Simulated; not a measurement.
# N₂ on a Cs(111) slab cut from the Fm-3m phase: a line through a two-coordinate scan

How does the energy of N₂ on a Cs(111) slab cut from the Fm-3m phase (2 atoms of substrate and one adsorbate in a 1 × 1 cell) vary with distance N3-N4, at height of the N2 axis above the plane of Cs2 = 1.76 Å?

Computed with an electronic-structure code (DFT PBE, scalar-relativistic, plane waves, PAW, unless a step's input says otherwise).

11 further runs of the same task are left out: 11 set aside as unsound or not needed.

### 1 The structure to begin with

It takes space group Cm (No. 8, monoclinic). The conventional cell has a = 9.518 Å, b = 5.495 Å, c = 22.487 Å, α = 90.00°, β = 90.00°, γ = 90.00°. Around Cs (site symmetry m) lie 4 N at 3.27 to 3.66 Å. N (site symmetry 1) has 1 N at 1.00 Å as nearest neighbours.

Structure file:

```xyz
4
Lattice="5.4954 0.0000 0.0000 -2.7477 4.7591 0.0000 0.0000 0.0000 22.4870" Properties=species:S:1:pos:R:3 pbc="T T T"
Cs    2.7477    1.5864    4.0000
Cs    0.0000    3.1728    8.4870
N    -0.5000    0.0000   10.2470
N     0.5000    0.0000   10.2470
```

This is the geometry of the first run shown, built on a cell relaxed beforehand with the same method.

### 2 Plan of the line

Atoms count from 1 in the order of the input.

N2 lies flat over one site of a rigid substrate while its bond length and height are varied.

First coordinate, distance N3-N4: 8 values from 1.000 to 3.000 Å. Second coordinate, height of the N2 axis above the plane of Cs2: 8 values from 0.80 to 3.60 Å.

Nothing else is relaxed. Points are written as (first, second).

### 3 The run at (1.000 Å, 1.76 Å)

The cell repeats along c, and a dipole correction in the vacuum removes the field between the copies.

File input.yaml:

```yaml
crystal:
  lattice:
    - [5.4953926914, 0.0, 0.0]
    - [-2.7476963457, 4.7591496745, 0.0]
    - [0.0, 0.0, 22.4869693418]
  atoms:
    - { symbol: Cs, position: [0.6666666667, 0.3333333333, 0.1778807957] }
    - { symbol: Cs, position: [0.3333333333, 0.6666666667, 0.377417215] }
    - { symbol: "N", position: [-0.0909853086, 0.0, 0.4556847651] }
    - { symbol: "N", position: [0.0909853086, 0.0, 0.4556847651] }
basis:
  ecutwfc: 420
kpoints:
  mp_grid: { grid: [6, 6, 1] }
hamiltonian:
  xc: pbe
scf:
  occupations: { method: gaussian, width: 0.1 }
output:
  forces: true
  eigenvalues: true
efield:
  axis: 3
  dipole_correction: true
  ramp_width: 0.04
```

Started as:

```bash
> dft run input.yaml --threads 1 --pin off --max-ram 3072MiB --backend cpu --events-out ev --progress --plain --runs-dir out
```

The program printed, shortened:

```text
Warning: RAYON_NUM_THREADS=1 ignored (pool sized by the plan → 1); use --threads N
[...]
Pseudopotentials: kind: paw
Pseudopotential: Cs, paw, valence charge 9, recommended cutoff 420 eV (normal), Cs.paw
Pseudopotential: N, paw, valence charge 5, recommended cutoff 420 eV (normal), N.paw
Functional definition: PBE
[...]
Crystal: 4 atoms, lattice volume = 588.111 Å³
Basis set: ecut = 420 eV, 11469 PW (Γ), exchange–correlation on 80×80×320 points (8 copies of the dense FFT grid, shifted against one another)
Bands: 18, of which v1, the nominal top of the filled ones, is band 14 counted from 1 (13 counted from 0)
Symmetry: 2 space group operations
Space group: Cm (ITA 8), of the structure as read, at distance tolerance 8.4e-5 Å
k-points: 13 of 36 (time reversal used)
[...]
SCF iter   1: F=—  HF=-12108.535831 eV  |F-HF|=—  |Δ(HF+E_count)|=         —  Δρ=6.20e-3  dr2=1.65e0  ethr=1.77e-3  p=-0.119 e·Å  D=-3.65e-2 V/Å  ΔV_dip=0.82 eV  dr2_dipole=2.61e-1  V_vac-E_F(+/−)=3.13/2.31 eV  ⟨swp⟩=9.5  Hψ=1720  notcnv=0
[...]
SCF iter  17: F=-12108.090542 eV  HF=-12108.090542 eV  |F-HF|=6.82e-9  |Δ(HF+E_count)|=   4.43e-8  Δρ=1.40e-6  dr2=1.29e-8  ethr=3.57e-10  p=0.123 e·Å  D=3.79e-2 V/Å  ΔV_dip=-0.85 eV  dr2_dipole=6.49e-10  V_vac-E_F(+/−)=1.24/2.10 eV  ⟨swp⟩=6.1  Hψ=1336  notcnv=0
[...]
SCF converged after 17 iterations
Free energy (F): -12108.090542 eV
[...]
E sigma→0 (E₀):  -12108.073841 eV
Entropy (-TS):   -0.033402 eV (-8.350 meV/atom)
Fermi energy:    0.322240 eV
Dipole field:    D = 0.037864 V/Å  (p = 0.123061 e·Å, saw-weighted, corrected)
Work function:   Φ+ = 1.2438 eV   Φ− = 2.0952 eV
Levels:          The Fermi level and band energies are counted from a zero that moves with the ramp; work functions are not
[...]
--- Forces (eV/Å), atoms counted from 1 ---
  atom   1  Cs     0.00000000    -0.00002693     0.01974871
  atom   2  Cs     0.00000000    -0.01058946    -0.30487443
  atom   3  N    -23.04448297     0.00532430     0.14253699
  atom   4  N     23.04448297     0.00532430     0.14253699
[...]
--- Band table (eV; the first three rows and the last of 13) ---
  k-point 0: bands = ["-27.8240", "-23.8219", "-23.7092", "-11.2383", "-10.9432", "-10.7988", "-10.6074", "-10.5186", "-10.4647", "-10.4645", "-10.4202", "-10.4181", "-8.5516", "-0.9881", "-0.0012", "0.6600", "0.8111", "0.9163"]
[...]
```

Run time: 42 s. Hardware: 1 thread of AMD EPYC (Zen 3), shared host; peak memory 0.61 GiB.

Read from this run: work function 1.24 eV (top face), 2.10 eV (bottom face); dipole along +c 0.123 e·Å per cell.

### 4 Changed: occupations.method methfessel_paxton, occupations.width 0.15

input.yaml: that of step 3 with these lines changed.

```diff
@@ -17,3 +17,3 @@
 scf:
-  occupations: { method: gaussian, width: 0.1 }
+  occupations: { method: methfessel_paxton, width: 0.15 }
 output:
```

Started as:

```bash
> dft run input.yaml --threads 1 --pin off --max-ram 3072MiB --backend cpu --events-out ev --progress --plain --runs-dir out
```

The program printed, shortened:

```text
Warning: RAYON_NUM_THREADS=1 ignored (pool sized by the plan → 1); use --threads N
[...]
[... 4 set-up lines as earlier in the session ...]
[...]
Crystal: 4 atoms, lattice volume = 588.111 Å³
Basis set: ecut = 420 eV, 11469 PW (Γ), exchange–correlation on 80×80×320 points (8 copies of the dense FFT grid, shifted against one another)
Bands: 18, of which v1, the nominal top of the filled ones, is band 14 counted from 1 (13 counted from 0)
[... 2 set-up lines as earlier in the session ...]
k-points: 13 of 36 (time reversal used)
[...]
Free energy (F): -12108.076576 eV
[...]
E sigma→0 (E₀):  -12108.073938 eV
Entropy (-TS):   -0.010552 eV (-2.638 meV/atom)
Fermi energy:    0.325717 eV
Dipole field:    D = 0.038133 V/Å  (p = 0.123938 e·Å, saw-weighted, corrected)
Work function:   Φ+ = 1.2368 eV   Φ− = 2.0943 eV
Levels:          The Fermi level and band energies are counted from a zero that moves with the ramp; work functions are not
[...]
--- Forces (eV/Å), atoms counted from 1 ---
  atom   1  Cs     0.00000000    -0.00013719     0.01821197
  atom   2  Cs     0.00000000    -0.00942165    -0.30739264
  atom   3  N    -23.01233763     0.00463313     0.14460688
  atom   4  N     23.01233763     0.00463313     0.14460688
[...]
--- Band table (eV; the first three rows and the last of 13) ---
  k-point 0: bands = ["-27.8328", "-23.8169", "-23.7111", "-11.2425", "-10.9461", "-10.8002", "-10.6096", "-10.5199", "-10.4666", "-10.4665", "-10.4179", "-10.4176", "-8.5576", "-0.9877", "0.0001", "0.6552", "0.8065", "0.9119"]
[...]
```

Wall time 43 s (1 thread of AMD EPYC (Zen 3), shared host); peak memory 0.61 GiB.

```csv
run,ending,energy change,gap (eV),force (eV/Å),cycles,time
step 3,converged,0,0.00,23.04,17,42 s
variant,converged,0.0 meV/atom (σ→0),0.00,23.01,16,43 s
```

Changing the smearing moves the energy by 0.0 meV/atom (σ→0 values), and the largest force goes from 23.04 to 23.01 eV/Å. Cost: 16 SCF cycles against 17.

### 5 Grid point (1.100 Å, 1.76 Å)

input.yaml: that of step 3 with these lines changed.

```diff
@@ -8,4 +8,4 @@
     - { symbol: Cs, position: [0.3333333333, 0.6666666667, 0.377417215] }
-    - { symbol: "N", position: [-0.0909853086, 0.0, 0.4556847651] }
-    - { symbol: "N", position: [0.0909853086, 0.0, 0.4556847651] }
+    - { symbol: "N", position: [-0.1000838395, 0.0, 0.4556847651] }
+    - { symbol: "N", position: [0.1000838395, 0.0, 0.4556847651] }
 basis:
@@ -21,2 +21,6 @@
   eigenvalues: true
+  write_density: true
+  write_potential: true
+  elf: true
+  volumetric_format: npy
 efield:
```

Started as:

```bash
> dft run input.yaml --threads 1 --pin off --max-ram 3072MiB --backend cpu --events-out ev --progress --plain --runs-dir out
```

The program printed:

```text
[... 40 lines left out ...]
SCF 1 converged in 14 iterations: F = -12109.324932 eV  dr2 = 2.62e-8
WARN: The output density's exchange-correlation potential varies sharply where the density is thin. Do not read a vacuum level from v_tot or v_xc, or from such a field of the output density. On a cell that repeats whose density bears no net charge and no dipole along the vacuum's axis use v_es (v_loc + v_h of the components); under efield.dipole_correction with no amplitude use v_es + v_field, which holds any external_charges[].barrier, or the levels of the report's work_function block, which leave it out; under a non-zero efield.amplitude the vacuum is tilted and has no level; on a cell that repeats and bears such a dipole with no correction it is tilted too, and efield.dipole_correction with no amplitude gives each side of its ramp a level where efield: is served; in a cell that repeats whose density bears a net charge (total_charge, or a fill off its count) it is curved and has none; of a slab under crystal.periodic whose density bears no net charge use v_es, which has a level on each side, short of where the two are joined; of another it falls or rises all the way out and has none; of a slab beside external_charges read slab_vacuum_level instead, which it has where they leave it neutral. The grid or the basis barely resolves most such structure, and the values can differ between equally converged runs; as a rule a tighter scf.convergence.dr2_threshold does not remove it. Where the density itself ripples (under the LDA too) a higher basis.ecutwfc lessens it. The files hold the spikes' plane waves up to the density's cutoff. Files: v_tot_of_output_density and the like, and their columns of v_z.tsv (output.write_potential); v_xc_of_output_density and the like, and their columns of v_comp_z.tsv (output.write_potential_components). Measured: with its Gaussian average of σ = 0.25 Å subtracted twice, the exchange-correlation potential is over 0.1 eV at 488 of the grid points where the equally averaged density (valence and model cores) is under 1e-3 e/Å³, and 0.465 eV at the most among them, at an averaged density of 9.6e-4 e/Å³. The input density's (outcome.potential() and, of a run that writes arrays, v_tot and v_xc) is over 0.1 eV, so measured, at 422 points of its own thin density, 0.465 eV at the most. See output.write_potential in the manual, Limitations
SCF converged after 14 iterations
Free energy (F): -12109.324932 eV
Harris-Foulkes:  -12109.324932 eV  (|F-HF|=9.33e-9)
Internal energy: -12109.279360 eV  (E = F + TS)
E sigma→0 (E₀):  -12109.302146 eV
Entropy (-TS):   -0.045572 eV (-11.393 meV/atom)
Fermi energy:    0.023665 eV
Dipole field:    D = 0.000036 V/Å  (p = 0.000116 e·Å, saw-weighted, corrected)
Work function:   Φ+ = 2.0600 eV   Φ− = 2.0607 eV
Levels:          The Fermi level and band energies are counted from a zero that moves with the ramp; work functions are not
--- Per-component energies (eV) ---
  E_band       = -351.424194
  E_kinetic    = 536.918211
  E_local      = -5335.070237  (includes V_loc(G=0)·N_el)
  E_nonlocal   = 156.497030
  E_hartree    = 2383.727163
  E_xc         = -462.309575
  E_vxc        = -396.603896  (∫ρ·V_xc dr)
  E_paw        = -10388.604735  (= ΣΔE_a)
  E_vpaw       = -80.621306  (= ΣTr[D̂ρ^β])
  E_aug_tail   = 0.000176  (compensation charges beyond the density's cutoff)
  E_efield     = 0.000000  (sawtooth field / dipole correction)
  E_vefield    = -0.000548  (∫n·V_field dr)
  E_ewald      = 999.562606
  E_smearing   = -0.045572  (= −TS)
  E_closure    = 0.000000  (closes the sum)
  Σ components = -12109.324932   (vs F -12109.324932, Δ=0.00e0)
--- Forces (eV/Å), atoms counted from 1 ---
  atom   1  Cs     0.00000000    -0.00050217     0.00600697
  atom   2  Cs     0.00000000    -0.03861026    -0.09373905
  atom   3  N     -3.89248939     0.01955531     0.04382310
  atom   4  N      3.89248939     0.01955531     0.04382310
  max |Σ_I F_I| component: 8.59e-5 eV/Å
--- Band table (eV; the first three rows and the last of 13) ---
  k-point 0: bands = ["-25.4966", "-24.0377", "-23.9608", "-11.2746", "-10.8815", "-10.8237", "-10.7918", "-10.7911", "-10.7724", "-10.5195", "-9.0580", "-9.0206", "-7.8028", "-1.2857", "-0.1643", "0.2148", "0.3012", "0.9028"]
  k-point 1: bands = ["-25.4958", "-24.0368", "-23.9609", "-11.2994", "-10.8785", "-10.8335", "-10.8162", "-10.7999", "-10.7969", "-10.4977", "-9.0578", "-9.0050", "-7.7880", "-1.0516", "0.0224", "0.2336", "0.3732", "1.0258"]
  k-point 2: bands = ["-25.4941", "-24.0350", "-23.9610", "-11.3451", "-10.8950", "-10.8721", "-10.8501", "-10.8243", "-10.8084", "-10.4582", "-9.0565", "-8.9753", "-7.7609", "-0.4393", "0.3191", "0.4608", "0.4744", "1.0803"]
  k-point 12: bands = ["-25.4929", "-24.0340", "-23.9616", "-11.4141", "-10.9354", "-10.8755", "-10.8482", "-10.8285", "-10.8118", "-10.3975", "-9.0116", "-8.9910", "-7.7352", "0.0076", "0.0817", "0.3201", "0.7849", "1.0112"]
```

It took 47 s on 1 thread of AMD EPYC (Zen 3), shared host; peak memory 0.62 GiB.

This gives work function 2.06 eV.

Plane-averaged electrostatic potential energy of an electron across the slab, counted from the Fermi level:

(z (Å), V (eV)): (0.00, 2.02), (0.28, 2.00), (0.56, 1.97), (0.84, 1.93), (1.41, 1.77), (1.69, 1.64), (1.97, 1.45), (2.25, 1.18), (2.53, 0.78), (2.81, 0.09), (3.37, -2.79), (3.65, -3.66), (3.94, -3.96), (4.22, -3.78), (4.50, -3.09), (4.78, -1.76), (5.34, 0.96), (5.62, 1.51), (5.90, 1.82), (6.18, 1.93), (6.47, 1.87), (6.75, 1.64), (7.31, 0.40), (7.59, -1.10), (7.87, -2.69), (8.15, -3.65), (8.43, -4.04), (8.71, -3.94), (9.28, -2.28), (9.56, -1.40), (9.84, -2.83), (10.12, -4.59), (10.40, -4.14), (10.68, -1.52), (11.24, 1.63), (11.52, 1.90), (11.81, 1.99), (12.09, 2.03), (12.37, 2.05), (12.65, 2.05), (13.21, 2.06), (13.49, 2.06), (13.77, 2.06), (14.05, 2.06), (14.34, 2.06), (14.62, 2.06), (15.18, 2.06), (15.46, 2.06), (15.74, 2.06), (16.02, 2.06)

Axes a, b and c in the maps are those of this run's conventional cell (a, b, c = 9.518, 5.495, 22.487 Å).

Density in a lattice plane of the grid's cell (edges 9.52 and 5.50 Å, at 0.544 of the third edge), which holds N.

Ten even steps from ' ' (0.00 e/Å³) to '@' (4.52 e/Å³):
```
@@++..                                      ..++
##==                                          ==
..                      ..                      
                      ==##==                    
                    ..++@@++..                  
                    ..++@@++..                  
                    ..++@@++..                  
                      ==##==                    
..                      ..                      
##==                                          ==
@@++..                                      ..++
@@++..                                      ..++
```
Columns run along the first of these edges and rows up along the second, over one cell in 24 and 12 even steps from the bottom left corner. Atoms in the plane (fractional): N at (0.00, 0.10), N at (0.50, 0.60), N at (0.00, 0.90), N at (0.50, 0.40).

ELF in the same plane.

Values, 6 rows by 12 columns:
```
0.80 0.85 0.08 0.00 0.02 0.36 0.63 0.08 0.03 0.02 0.07 0.85
0.63 0.08 0.03 0.02 0.07 0.85 0.80 0.85 0.08 0.00 0.02 0.36
0.00 0.05 0.34 0.08 0.03 0.61 0.86 0.60 0.07 0.00 0.02 0.00
0.63 0.08 0.03 0.02 0.07 0.85 0.80 0.85 0.08 0.00 0.02 0.36
0.80 0.85 0.08 0.00 0.02 0.36 0.63 0.08 0.03 0.02 0.07 0.85
0.86 0.60 0.07 0.00 0.02 0.00 0.00 0.05 0.34 0.08 0.03 0.61
```
Columns run along the first of these edges and rows up along the second, over one cell in 12 and 6 even steps from the bottom left corner. Atoms in the plane (fractional): N at (0.00, 0.10), N at (0.50, 0.60), N at (0.00, 0.90), N at (0.50, 0.40).

Both are smooth fields of the valence electrons: close to the nuclei they are not physical.

Maxima of ELF outside the ion cores: 0.95 beside N, off the lines to its neighbours, 0.8 Å from N; 0.86 on the N–N line, 0.6 Å from N.

(Part 1 of 2 ends here.)
